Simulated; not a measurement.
# ZnO: stress in a strained cell

ZnO is deformed so: equal xy, yz and zx engineering shear strains of -2 %. What stress and forces result, by LAPW, PAW and all-electron datasets made for the crystal?

Program: an electronic-structure code. Level of theory: DFT LDA, scalar-relativistic. These are calculated values, not measurements.

**1. The structure to begin with**

It takes space group P6_3mc (No. 186, hexagonal). The conventional cell has a = 3.249 Å, b = 3.249 Å, c = 5.204 Å, α = 90.00°, β = 90.00°, γ = 120.00°. Around Zn (site symmetry 3m) lie 4 O at 1.97 to 1.99 Å. O (site symmetry 3m) is surrounded by 4 Zn at 1.97 to 1.99 Å.

As a file:

```cif
data_structure
_symmetry_space_group_name_H-M 'P6_3mc'
_symmetry_Int_Tables_number 186
_cell_length_a 3.2494
_cell_length_b 3.2494
_cell_length_c 5.2038
_cell_angle_alpha 90.000
_cell_angle_beta 90.000
_cell_angle_gamma 120.000
_cell_volume 47.58
loop_
_atom_site_label
_atom_site_type_symbol
_atom_site_symmetry_multiplicity
_atom_site_Wyckoff_symbol
_atom_site_fract_x
_atom_site_fract_y
_atom_site_fract_z
_atom_site_occupancy
Zn1 Zn 2 b 0.33333 0.66667 0.00000 1
O1 O 2 b 0.33333 0.66667 0.38210 1
```

The file gives the conventional cell by its symmetry; the runs use the cell typed in the input.

Atoms are numbered in the order of the input: Zn1, Zn2, O3, O4.

**2. After the deformation**

Space group P6_3mc before, P1 after.

**3. LAPW, all electrons**

Contents of input.yaml:

```yaml
crystal:
  lattice:
    - [3.2493987239, -0.0324939872, -0.0324939872]
    - [-1.6528399803, 2.8303088355, -0.0118936248]
    - [-0.052038, -0.052038, 5.2038]
  atoms:
    - { symbol: Zn, position: [0.3333333333, 0.6666666667, 0.0] }
    - { symbol: Zn, position: [0.6666666667, 0.3333333333, 0.5] }
    - { symbol: O, position: [0.3333333333, 0.6666666667, 0.3821] }
    - { symbol: O, position: [0.6666666667, 0.3333333333, 0.8821] }
kpoints:
  mp_grid: { grid: [8, 8, 5] }
  band_path:
    path:
      - [0.0, 0.0, 0.0]
      - [0.0, 0.0, 0.5]
      - [-0.5, 0.5, 0.0]
      - [0.0, 0.0, 0.0]
      - [0.0, -0.5, 0.0]
      - [-0.5, 0.0, 0.5]
      - [0.0, 0.0, 0.0]
      - [-0.5, 0.0, 0.0]
      - [0.0, -0.5, 0.5]
    npoints: 5
scf:
  occupations: { method: fermi_dirac, width: 0.01 }
hamiltonian:
  xc: lda
  pseudopotentials: { kind: all_electron, lapw: { basis_error: 0.0005 } }
output:
  forces: true
  stress: true
  eigenvalues: true
```

On the command line:

```bash
> dft run input.yaml --threads 1 --pin off --max-ram 4096MiB --backend cpu --events-out ev --progress --plain --runs-dir out
```

Output:

```text
LAPW: plane waves up to 11.204 Å⁻¹, error target 5.0e-4 eV per atom; small_component_spin mean_spin; O in spheres of 0.872 Å, 8 of its electrons in bands, Dirac shells []; Zn in spheres of 1.070 Å, 20 of its electrons in bands, Dirac shells []
Engine: dft
Pseudopotentials: kind: all_electron
Pseudopotential: Zn, LAPW, valence charge 20, Koelling and Harmon's equation, gaussian nucleus
Pseudopotential: O, LAPW, valence charge 8, Koelling and Harmon's equation, gaussian nucleus
Functional definition: SPW92
  exchange = slater_x
  correlation = pw_c
Crystal: 4 atoms, lattice volume = 47.569 Å³
Basis set: ecut = 478.2469157997871 eV, 1107 PW (Γ), exchange–correlation at level 2
Bands: 34, of which v1, the nominal top of the filled ones, is band 28 counted from 1 (27 counted from 0)
Symmetry: 1 space group operations
Space group: P1 (ITA 1), of the structure as read, at distance tolerance 3.6e-5 Å
k-points: 162 of 320 (time reversal used)
Non-local potential: Zn, projectors of the file, none
Non-local potential: O, projectors of the file, none
Initial density: superposition of atomic densities (chi_scale 0.1, normalization cell, long waves kept (reshape's long-wave potential 0.00 eV rms))
Initial wavefunctions: plane waves of lowest kinetic energy (no species holds an atomic orbital)
Functional: x = slater, c = lda
iter 1 solved again at ethr=1.24e-2 eV; its pass at ethr=1.00e-1 eV (dr2=6.94e0 eV) is discarded
SCF iter   1: F=—  HF=-101677.130893 eV  |F-HF|=—  |Δ(HF+E_count)|=         —  Δρ=1.09e-1  dr2=6.94e0  ethr=1.24e-2  ⟨swp⟩=2.0  Hψ=35383  notcnv=0
preconditioner: auto → Resta (q_TF=auto, 2.804 Å⁻¹)  ε∞=6.3  [insulator: Δε(μ)=1.578 eV  Ē_g=13.980 eV  σ=0.010 eV  W_gap=1.00  n_scr=22 (ndim 8)  ℏωp=32.3 eV  f_vac=0.042  D(μ)=0.00/eV (n_scr^D=0)  ε∞_Penn≈6.3]
iter 2 solved again at ethr=2.80e-4 eV; its pass at ethr=1.24e-2 eV (dr2=1.57e-1 eV) is discarded
SCF iter   2: F=—  HF=-101674.426856 eV  |F-HF|=—  |Δ(HF+E_count)|=    2.70e0  Δρ=2.35e-2  dr2=1.56e-1  ethr=2.80e-4  ⟨swp⟩=2.0  Hψ=28816  notcnv=0
SCF iter   3: F=—  HF=-101674.210420 eV  |F-HF|=—  |Δ(HF+E_count)|=   2.16e-1  Δρ=2.57e-2  dr2=4.32e-1  ethr=2.79e-4  ⟨swp⟩=3.0  Hψ=18095  notcnv=0
SCF iter   4: F=—  HF=-101674.190063 eV  |F-HF|=—  |Δ(HF+E_count)|=         —  Δρ=7.55e-3  dr2=3.44e-2  ethr=2.79e-4  ⟨swp⟩=2.9  Hψ=17169  notcnv=0
the basis was enlarged: its passes take 316.0 KiB over the memory plan, 1 of 1 planned eigensolver slots
SCF iter   5: F=—  HF=-101674.082027 eV  |F-HF|=—  |Δ(HF+E_count)|=   1.08e-1  Δρ=3.50e-3  dr2=3.41e-3  ethr=6.13e-5  ⟨swp⟩=3.0  Hψ=17555  notcnv=0
SCF iter   6: F=—  HF=-101674.080280 eV  |F-HF|=—  |Δ(HF+E_count)|=   1.75e-3  Δρ=1.12e-3  dr2=8.99e-4  ethr=6.09e-6  ⟨swp⟩=3.0  Hψ=17231  notcnv=0
SCF iter   7: F=—  HF=-101674.080140 eV  |F-HF|=—  |Δ(HF+E_count)|=   1.40e-4  Δρ=2.71e-4  dr2=5.01e-5  ethr=1.61e-6  ⟨swp⟩=2.0  Hψ=15714  notcnv=0
SCF iter   8: F=—  HF=-101674.080144 eV  |F-HF|=—  |Δ(HF+E_count)|=   3.95e-6  Δρ=3.26e-5  dr2=6.88e-7  ethr=8.94e-8  ⟨swp⟩=2.7  Hψ=15972  notcnv=0
SCF iter   9: F=—  HF=-101674.080145 eV  |F-HF|=—  |Δ(HF+E_count)|=   8.18e-7  Δρ=1.73e-5  dr2=1.86e-7  ethr=1.23e-9  ⟨swp⟩=3.0  Hψ=17959  notcnv=0
SCF iter  10: F=-101674.080144 eV  HF=-101674.080144 eV  |F-HF|=2.61e-8  |Δ(HF+E_count)|=   9.48e-7  Δρ=5.34e-6  dr2=1.54e-8  ethr=3.32e-10  ⟨swp⟩=3.0  Hψ=18257  notcnv=0
SCF 1 converged in 10 iterations: F = -101674.080144 eV  dr2 = 1.54e-8
NSCF: frozen V_eff on 41 k-points
SCF converged after 10 iterations
Free energy (F): -101674.080144 eV
Harris-Foulkes:  -101674.080144 eV  (|F-HF|=2.61e-8)
Internal energy: -101674.080144 eV  (E = F + TS)
E sigma→0 (E₀):  -101674.080144 eV
Fermi energy:    9.024511 eV
--- Per-component energies (eV) ---
  E_band       = -3133.305867
  E_kinetic    = 103409.741468
  E_xc         = -4193.627824
  E_electrostatic = -200890.193788  (all electrons and nuclei)
  E_smearing   = -0.000000  (= −TS)
  E_closure    = 0.000000  (closes the sum)
  E_atoms      = -101652.898813  (free atoms, spherical and without spin; not in F)
  Σ components = -101674.080144   (vs F -101674.080144, Δ=0.00e0)
  Basis errors (estimates in eV, not in F): energy 2.2e-4 per atom: plane waves 2.0e-4 (1.2e-4 summed), levels above the bands 0.0e0, relativity 6.6e-9, radial functions 1.5e-5, core shells 2.2e-9; eigenvalues (radial functions only) 2.5e-6; not estimated: angular momenta, meshes, grids; target (lapw.basis_error) 5.0e-4; muffin-tin radii O 0.872 Å, Zn 1.070 Å
--- Forces (eV/Å), atoms counted from 1 ---
  atom   1  Zn     0.20333884     0.08219746     0.04991471
  atom   2  Zn    -0.04631614     0.07381247     0.04074648
  atom   3  O      0.06709143    -0.07368785    -0.03923217
  atom   4  O     -0.22411317    -0.08232230    -0.05142660
  max |Σ_I F_I| component: 2.43e-6 eV/Å
--- Stress (GPa, compression-positive) ---
       -7.127215       1.739620       1.121989
        1.739620      -7.162604       1.119633
        1.121989       1.119633      -6.568909
  P = ⅓ Tr σ = -6.9529 GPa (-69.529 kbar)
--- Band table (eV; the first three rows and the last of 162) ---
  k-point 0: bands = ["-492.3454", "-492.3453", "-113.9756", "-113.9752", "-68.6393", "-68.6351", "-68.6270", "-68.6241", "-68.6205", "-68.6190", "-9.1652", "-8.3891", "2.8349", "2.8428", "2.9258", "2.9729", "3.0185", "3.0355", "4.0053", "4.0142", "4.2239", "4.2263", "4.5279", "7.8126", "7.8690", "8.5265", "8.6018", "8.6730", "9.3760", "13.7019", "16.7482", "21.1323", "21.4565", "22.3558"]
  k-point 1: bands = ["-492.3454", "-492.3453", "-113.9756", "-113.9752", "-68.6391", "-68.6352", "-68.6270", "-68.6241", "-68.6205", "-68.6190", "-9.0951", "-8.4673", "2.8020", "2.8367", "2.8467", "2.8720", "2.9918", "3.0105", "4.0339", "4.0413", "4.2122", "4.2142", "4.9719", "7.8135", "7.8900", "7.9465", "8.5283", "8.5878", "10.2207", "13.3940", "17.0271", "21.1350", "21.2408", "21.4811"]
  k-point 2: bands = ["-492.3454", "-492.3453", "-113.9756", "-113.9752", "-68.6388", "-68.6355", "-68.6269", "-68.6242", "-68.6205", "-68.6190", "-8.9076", "-8.6678", "2.6614", "2.7092", "2.8708", "2.8848", "2.9366", "2.9543", "4.1008", "4.1053", "4.1720", "4.1744", "5.8733", "6.8541", "8.0882", "8.1460", "8.3346", "8.3928", "11.4332", "12.5680", "17.8864", "19.3554", "21.2337", "21.5149"]
  k-point 161: bands = ["-492.3454", "-492.3453", "-113.9755", "-113.9752", "-68.6391", "-68.6356", "-68.6282", "-68.6249", "-68.6216", "-68.6204", "-8.3606", "-8.2810", "2.4396", "2.4632", "3.2471", "3.3669", "3.4377", "3.4533", "4.1903", "4.2157", "4.2545", "4.3220", "4.7630", "4.8274", "6.8997", "6.9944", "7.3601", "7.4840", "14.0458", "14.5578", "16.7045", "16.9729", "19.3284", "20.3768"]
```

Run time: 2.3 min. Hardware: 1 thread of Intel Xeon 6975P-C (Granite Rapids), shared host; peak memory 1 GiB.

This run gives: pressure -6.95 GPa; gap 0.70 eV, direct at Γ; largest force 0.244 eV/Å.

**4. PAW with frozen cores**

Contents of input.yaml:

```yaml
crystal:
  lattice:
    - [3.2493987239, -0.0324939872, -0.0324939872]
    - [-1.6528399803, 2.8303088355, -0.0118936248]
    - [-0.052038, -0.052038, 5.2038]
  atoms:
    - { symbol: Zn, position: [0.3333333333, 0.6666666667, 0.0] }
    - { symbol: Zn, position: [0.6666666667, 0.3333333333, 0.5] }
    - { symbol: O, position: [0.3333333333, 0.6666666667, 0.3821] }
    - { symbol: O, position: [0.6666666667, 0.3333333333, 0.8821] }
kpoints:
  mp_grid: { grid: [8, 8, 5] }
scf:
  occupations: { method: fermi_dirac, width: 0.01 }
hamiltonian:
  xc: lda
  pseudopotentials: { kind: paw }
output:
  forces: true
  stress: true
  eigenvalues: true
  efg: { contact_densities: true }
```

On the command line:

```bash
> dft run input.yaml --threads 1 --pin off --max-ram 4096MiB --backend cpu --events-out ev --progress --plain --runs-dir out
```

Output:

```text
[... 1 set-up line as earlier in the session ...]
Pseudopotentials: kind: paw
Pseudopotential: Zn, paw, valence charge 12, recommended cutoff 420 eV (normal)
Pseudopotential: O, paw, valence charge 6, recommended cutoff 420 eV (normal)
[... 3 set-up lines as earlier in the session ...]
Crystal: 4 atoms, lattice volume = 47.569 Å³
Basis set: ecut = 420 eV, 949 PW (Γ)
Bands: 22, of which v1, the nominal top of the filled ones, is band 18 counted from 1 (17 counted from 0)
[... 2 set-up lines as earlier in the session ...]
k-points: 162 of 320 (time reversal used)
Non-local potential: Zn, projectors of the file, l = 0: 2, l = 1: 2, l = 2: 3, l = 3: 1
Non-local potential: O, projectors of the file, l = 0: 2, l = 1: 2, l = 2: 1
PAW form: soft (Blöchl's): semilocal exchange-correlation on the pseudo side does not see the compensation charge
PAW frozen core: Zn, regenerated for the run's functional, and the local potential with it (the file was generated under x = pbe(κ = 0.804, μ = 0.2195149727645171), c = pbe(β = 0.06672455060314922))
PAW frozen core: O, regenerated for the run's functional, and the local potential with it (the file was generated under x = pbe(κ = 0.804, μ = 0.2195149727645171), c = pbe(β = 0.06672455060314922))
PAW one-centre angular grid: Zn, 590 points (default); XC on 64 Gauss nodes
PAW one-centre angular grid: O, 110 points (default); XC on 64 Gauss nodes
Initial density: superposition of atomic densities (neutral atoms: chi_scale 0, normalization atom), corrected by the library's trained network
Initial wavefunctions: pseudopotential atomic-orbital guess
[... 1 set-up line as earlier in the session ...]
SCF iter   1: F=—  HF=-7603.912282 eV  |F-HF|=—  |Δ(HF+E_count)|=         —  Δρ=1.87e-2  dr2=1.42e-1  ethr=1.77e-3  ⟨swp⟩=6.0  Hψ=15687  notcnv=0
preconditioner: auto → Resta (q_TF=auto, 2.604 Å⁻¹)  ε∞=7.7  [insulator: Δε(μ)=0.510 eV  Ē_g=12.500 eV  σ=0.010 eV  W_gap=1.00  n_scr=22 (ndim 8)  ℏωp=32.3 eV  f_vac=0.036  D(μ)=0.00/eV (n_scr^D=0)  ε∞_Penn≈7.7]
SCF iter   2: F=—  HF=-7603.876041 eV  |F-HF|=—  |Δ(HF+E_count)|=   3.62e-2  Δρ=3.87e-3  dr2=2.66e-3  ethr=3.94e-4  ⟨swp⟩=3.0  Hψ=8424  notcnv=0
SCF iter   3: F=—  HF=-7603.875308 eV  |F-HF|=—  |Δ(HF+E_count)|=   7.33e-4  Δρ=2.07e-3  dr2=1.17e-3  ethr=7.39e-6  ⟨swp⟩=2.0  Hψ=4246  notcnv=0
SCF iter   4: F=—  HF=-7603.874935 eV  |F-HF|=—  |Δ(HF+E_count)|=   3.72e-4  Δρ=4.44e-4  dr2=5.25e-5  ethr=3.24e-6  ⟨swp⟩=3.0  Hψ=7108  notcnv=0
SCF iter   5: F=—  HF=-7603.874917 eV  |F-HF|=—  |Δ(HF+E_count)|=   1.85e-5  Δρ=1.55e-4  dr2=1.08e-5  ethr=1.46e-7  ⟨swp⟩=2.0  Hψ=6156  notcnv=0
SCF iter   6: F=—  HF=-7603.874919 eV  |F-HF|=—  |Δ(HF+E_count)|=   2.50e-6  Δρ=3.50e-5  dr2=6.64e-7  ethr=2.99e-8  ⟨swp⟩=2.8  Hψ=6408  notcnv=0
SCF iter   7: F=-7603.874920 eV  HF=-7603.874920 eV  |F-HF|=2.35e-9  |Δ(HF+E_count)|=   1.73e-7  Δρ=9.96e-6  dr2=5.42e-8  ethr=2.78e-10  ⟨swp⟩=4.0  Hψ=12835  notcnv=0
SCF 1 converged in 7 iterations: F = -7603.874920 eV  dr2 = 5.42e-8
SCF converged after 7 iterations
Free energy (F): -7603.874920 eV
Harris-Foulkes:  -7603.874920 eV  (|F-HF|=2.35e-9)
Internal energy: -7603.874920 eV  (E = F + TS)
E sigma→0 (E₀):  -7603.874920 eV
Fermi energy:    7.166765 eV
--- Per-component energies (eV) ---
  E_band       = 48.935109
  E_kinetic    = 609.332262
  E_local      = -4007.166223  (includes V_loc(G=0)·N_el)
  E_nonlocal   = 1343.915695
  E_hartree    = 1638.235597
  E_xc         = -413.453556
  E_vxc        = -290.347197  (∫ρ·V_xc dr)
  E_paw        = -3814.877198  (= ΣΔE_a)
  E_vpaw       = -883.286969  (= ΣTr[D̂ρ^β])
  E_aug_tail   = 0.004288  (compensation charges beyond the density's cutoff)
  E_ewald      = -2963.173909
  E_core_change = 3.308126  (= ΣΔE_core)
  E_smearing   = -0.000000  (= −TS)
  E_closure    = -0.000000  (closes the sum)
  Σ components = -7603.874920   (vs F -7603.874920, Δ=0.00e0)
--- Forces (eV/Å), atoms counted from 1 ---
  atom   1  Zn     0.20092189     0.08119297     0.04871537
  atom   2  Zn    -0.04586738     0.07287642     0.03955537
  atom   3  O      0.06659445    -0.07276035    -0.03810138
  atom   4  O     -0.22165026    -0.08131074    -0.05022927
  max |Σ_I F_I| component: 5.99e-5 eV/Å
--- Stress (GPa, compression-positive) ---
       -7.157750       1.731497       1.118007
        1.731497      -7.189120       1.115293
        1.118007       1.115293      -6.568185
  P = ⅓ Tr σ = -6.9717 GPa (-69.717 kbar)
--- PAW observables at the nuclei: V_zz in 10²¹ V/m², potentials from the cell's mean, atoms counted from 1 ---
  atom   1  Zn V_zz =    -1.276476   η = 0.4502   by run symmetry: allowed
            electrostatic potential = -3944.763198 V   contact ρ = 165728.860632 e/Å³
  atom   2  Zn V_zz =    +1.015850   η = 0.6257   by run symmetry: allowed
            electrostatic potential = -3944.762132 V   contact ρ = 165728.831049 e/Å³
  atom   3  O  V_zz =    -0.687733   η = 0.3249   by run symmetry: allowed
            electrostatic potential = -623.235745 V   contact ρ = 2124.654246 e/Å³
  atom   4  O  V_zz =    -0.527625   η = 0.3970   by run symmetry: allowed
            electrostatic potential = -623.235408 V   contact ρ = 2124.651061 e/Å³
--- Band table (eV; the first three rows and the last of 162) ---
  k-point 0: bands = ["-11.0277", "-10.2503", "0.9889", "0.9973", "1.0803", "1.1129", "1.1732", "1.1904", "2.1645", "2.1728", "2.3830", "2.3851", "2.6856", "5.9586", "6.0150", "6.6727", "6.7487", "6.8208", "7.5127", "11.8422", "14.8833", "19.2777"]
  k-point 1: bands = ["-10.9575", "-10.3288", "0.9467", "0.9906", "1.0003", "1.0263", "1.1465", "1.1652", "2.1931", "2.2000", "2.3714", "2.3730", "3.1262", "5.9600", "6.0361", "6.0926", "6.6752", "6.7355", "8.3582", "11.5328", "15.1637", "19.2806"]
  k-point 2: bands = ["-10.7699", "-10.5298", "0.8095", "0.8608", "1.0251", "1.0393", "1.0912", "1.1090", "2.2601", "2.2642", "2.3312", "2.3332", "4.0243", "5.0028", "6.2345", "6.2926", "6.4813", "6.5401", "9.5699", "10.7048", "16.0255", "17.4962"]
  k-point 161: bands = ["-10.2223", "-10.1427", "0.5871", "0.6094", "1.4016", "1.5202", "1.5908", "1.6067", "2.3493", "2.3745", "2.4134", "2.4811", "2.9177", "2.9797", "5.0444", "5.1398", "5.5052", "5.6299", "12.1873", "12.6986", "14.8410", "15.1094"]
```

Run time: 8.8 s. Hardware: 1 thread of Intel Xeon 6975P-C (Granite Rapids), shared host; peak memory 0.53 GiB.

This run gives: pressure -6.97 GPa; gap on the k mesh 0.69 eV; largest force 0.241 eV/Å; Vzz Zn1 -1.28 (η = 0.45), Zn2 1.02 (η = 0.63), O3 -0.69 (η = 0.32), O4 -0.53 (η = 0.40) (10²¹ V/m²).

(Continued in part 2 of 2.)
